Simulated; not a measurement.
# BHBr (quartet): inputs that go wrong at a displaced geometry (v2)

2 inputs are run for BHBr (quartet) as typed; the log has to tell whether the result can be used and what must change.

Program: an electronic-structure code, Gaussian basis. Level of theory: the settings change from run to run. These are calculated values, not measurements.

35 further runs of the same task are left out: 6 for a known fault of the program, 12 that didn't finish, 17 set aside as unsound or not needed. Runs told in other sessions of the task aren't counted.

### 1 What is computed

The geometry is a PBE0/def2-TZVP stationary point (not a proven minimum) with its atoms shifted at random (size 0.100 Å). No spin-orbit coupling is included. The filled d shell of Br may be among the frozen orbitals whatever the setting's name suggests.

3 atoms, charge 0, spin multiplicity 4.

Atoms are counted from 1 here; the program's logs count them from 0.

Bond lengths: B1–Br2 1.974 Å, B1–H3 1.258 Å. Angles: Br2–B1–H3 78.5°.

Geometry (Å):

```
atom    x (Å)    y (Å)    z (Å)
  B1   0.1446  -0.1952   1.7050
 Br2  -0.0203   0.0131  -0.2508
  H3   0.0563   1.0546   1.5917
```

### 2 Attempt 1

in.yaml reads:

```yaml
crystal:
  periodic: [false, false, false]
  atoms:
    - {symbol: B, position_ang: [0.144599, -0.195155, 1.704977]}
    - {symbol: Br, position_ang: [-0.020275, 0.013102, -0.250762]}
    - {symbol: H, position_ang: [0.056345, 1.054556, 1.591741]}
basis:
  gaussian: {orbitals: cc-pVDZ}
magnetization: {spin_polarized: false, initial_magnetization: 9}
correlation: {method: ccsd_t, electrons: outside_noble_gas}
accuracy: high
output: {forces: true}
```

The run is started by

```bash
> dft run in.yaml --threads 1 --pin off --events-out ev --progress --plain --max-ram 2393MiB
```

The program printed:

```text
Functional definition: HF
  name "HF"
  cite "Fock, Z. Phys. 61, 126 (1930) doi:10.1007/BF01340294"
  parent pbe
  exchange = exact_x
  correlation = 0
919 factors; integrals over basis functions are off by at most 4.6e-9 eV
mean field evaluation 1: about -70633.4641 eV, gradient 3.6e1 eV
mean field evaluation 2: about -70634.3243 eV, gradient 3.6e1 eV
mean field evaluation 4: about -70645.3558 eV, gradient 4.0e0 eV
mean field evaluation 8: about -70645.7639 eV, gradient 8.2e-1 eV
mean field evaluation 16: about -70645.7957 eV, gradient 4.0e-4 eV
mean field evaluation 32: about -70629.5564 eV, gradient 3.7e1 eV
mean field evaluation 64: about -70643.7909 eV, gradient 1.7e-1 eV
mean field evaluation 96: about -70643.8167 eV, gradient 1.8e-1 eV
mean field evaluation 128: about -70632.9154 eV, gradient 3.2e1 eV
mean field -70645.79567208 eV, -2596.1851055086 hartree, gradient 6.4e-8 eV, S^2 24.750000; 2 other end points of the search recorded, 0 dependent functions left out
mean field evaluation 160: about -70645.8148 eV, gradient 4.1e-1 eV
15 core orbitals not correlated: weight in the atoms' cores, before any rotation towards them, 1.000 or more for the frozen orbitals, at most 0.000 for the correlated occupied ones
reference -70645.79567208 eV, -2596.1851055086 hartree; 10, 1 occupied and 21, 30 virtual orbitals, 919 factors
second order -2.74781744 eV of doubles, -0.00425388 eV of singles
cycle   1  -3.19630450 eV  change   -4.4e-1 eV  update   5.5e-2
cycle   2  -3.34789917 eV  change   -1.5e-1 eV  update   2.6e-2
cycle   3  -3.35634604 eV  change   -8.4e-3 eV  update   1.3e-2
cycle   4  -3.35644678 eV  change   -1.0e-4 eV  update   5.5e-3
cycle   5  -3.35716111 eV  change   -7.1e-4 eV  update   1.9e-3
cycle   6  -3.35723666 eV  change   -7.6e-5 eV  update   7.5e-4
cycle   7  -3.35747510 eV  change   -2.4e-4 eV  update   3.6e-4
cycle   8  -3.35738194 eV  change    9.3e-5 eV  update   1.7e-4
cycle   9  -3.35737042 eV  change    1.2e-5 eV  update   6.3e-5
cycle  10  -3.35738699 eV  change   -1.7e-5 eV  update   2.5e-5
cycle  11  -3.35738918 eV  change   -2.2e-6 eV  update   1.2e-5
cycle  12  -3.35738560 eV  change    3.6e-6 eV  update   5.2e-6
cycle  13  -3.35738780 eV  change   -2.2e-6 eV  update   2.3e-6
cycle  14  -3.35738817 eV  change   -3.6e-7 eV  update   6.6e-7
cycle  15  -3.35738793 eV  change    2.3e-7 eV  update   2.5e-7
cycle  16  -3.35738786 eV  change    7.8e-8 eV  update   8.5e-8
cycle  17  -3.35738784 eV  change    1.6e-8 eV  update   4.5e-8
cycle  18  -3.35738785 eV  change   -9.8e-9 eV  update   2.5e-8
cycle  19  -3.35738784 eV  change    5.9e-9 eV  update   1.5e-8
cycle  20  -3.35738781 eV  change    3.0e-8 eV  update   5.8e-8
cycle  21  -3.35738780 eV  change    1.6e-8 eV  update   2.2e-8
cycle  22  -3.35738779 eV  change    3.2e-9 eV  update   7.7e-9
cycle  23  -3.35738779 eV  change   4.5e-10 eV  update   3.5e-9
cycle  24  -3.35738779 eV  change   2.0e-10 eV  update   1.4e-9
perturbative correction -0.05356430 eV, -0.0019684517 hartree
the calculation of the forces begins
Total energy: -70649.20662417 eV, -2596.3104556860 hartree
Atom 0 at     0.144599    -0.195155     1.704977 Å, force     1.114768    -9.893900     6.262936 eV/Å
Atom 1 at    -0.020275     0.013102    -0.250762 Å, force    -0.471358     0.379321    -5.768488 eV/Å
Atom 2 at     0.056345     1.054556     1.591741 Å, force    -0.643410     9.514579    -0.494448 eV/Å
Dipole moment:    -0.175263     0.296878    -2.017042 e Å
```

Run time: 7.5 s. Hardware: 1 thread of INTEL XEON PLATINUM 8581C at 2.10GHz, shared host.

**Diagnosis.** The run converged, which proves nothing about the input. Far too many unpaired electrons are asked for. Its energy belongs to the state of multiplicity 10, not to the quartet that was meant. To mend it, set initial_magnetization to that of the wanted state.

### 3 Attempt 2

in.yaml reads:

```yaml
crystal:
  periodic: [false, false, false]
  atoms:
    - {symbol: B, position_ang: [0.144599, -0.195155, 1.704977]}
    - {symbol: Br, position_ang: [-0.020275, 0.013102, -0.250762]}
    - {symbol: H, position_ang: [0.056345, 1.054556, 1.591741]}
basis:
  gaussian: {orbitals: cc-pVDZ, point_charges: [{charge: -1.00, position_ang: [4.884, 0.291, -0.892]}]}
magnetization: {spin_polarized: false, initial_magnetization: 3}
correlation: {method: sc_nevpt2, electrons: outside_noble_gas, active_space: {window: {electrons: 17, orbitals: 14}}}
```

The command is unchanged.

The program printed:

```text
Functional definition: HF
  name "HF"
  cite "Fock, Z. Phys. 61, 126 (1930) doi:10.1007/BF01340294"
  parent pbe
  exchange = exact_x
  correlation = 0
492 factors; integrals over basis functions are off by at most 9.2e-4 eV
mean field evaluation 1: about -70678.9513 eV, gradient 1.0e1 eV
mean field evaluation 2: about -70678.9781 eV, gradient 1.0e1 eV
mean field evaluation 4: about -70680.3257 eV, gradient 1.9e0 eV
mean field evaluation 8: about -70680.3830 eV, gradient 4.5e-1 eV
mean field evaluation 16: about -70680.3896 eV, gradient 1.8e-6 eV
mean field evaluation 32: about -70679.2365 eV, gradient 1.0e0 eV
mean field -70680.38956714 eV, -2597.4564077035 hartree, gradient 1.8e-6 eV, S^2 3.750000; 6 other end points of the search recorded, 0 dependent functions left out
reference -70680.38956714 eV, -2597.4564077035 hartree; 22, 19 occupied and 24, 27 virtual orbitals, 492 factors
```

It took 99 s on 1 thread of INTEL XEON PLATINUM 8581C at 2.10GHz, shared host.

What is wrong: The run was cut at its time limit. The job is too large for the time given. Cure: a smaller basis or space, or a lower level; a longer limit helps only where the log shows it near its end.

### 4 Summary

```
attempt                    level                  ended                                          cause   time
      1  CCSD(T) on ROHF/cc-pVDZ              converged  far too many unpaired electrons are asked for  7.5 s
      2    NEVPT2(17,14)/cc-pVDZ  cut at its time limit        the job is too large for the time given   99 s
```

1 converged, 1 cut at its time limit. The input that converges on a wrong geometry or spin is the dangerous one: no error points at it, so geometry and ⟨S²⟩ have to be checked.

Hardware used for the timed runs behind this: one thread of Intel Xeon Platinum 8581C. The machines were shared with other jobs. The program was a development build.
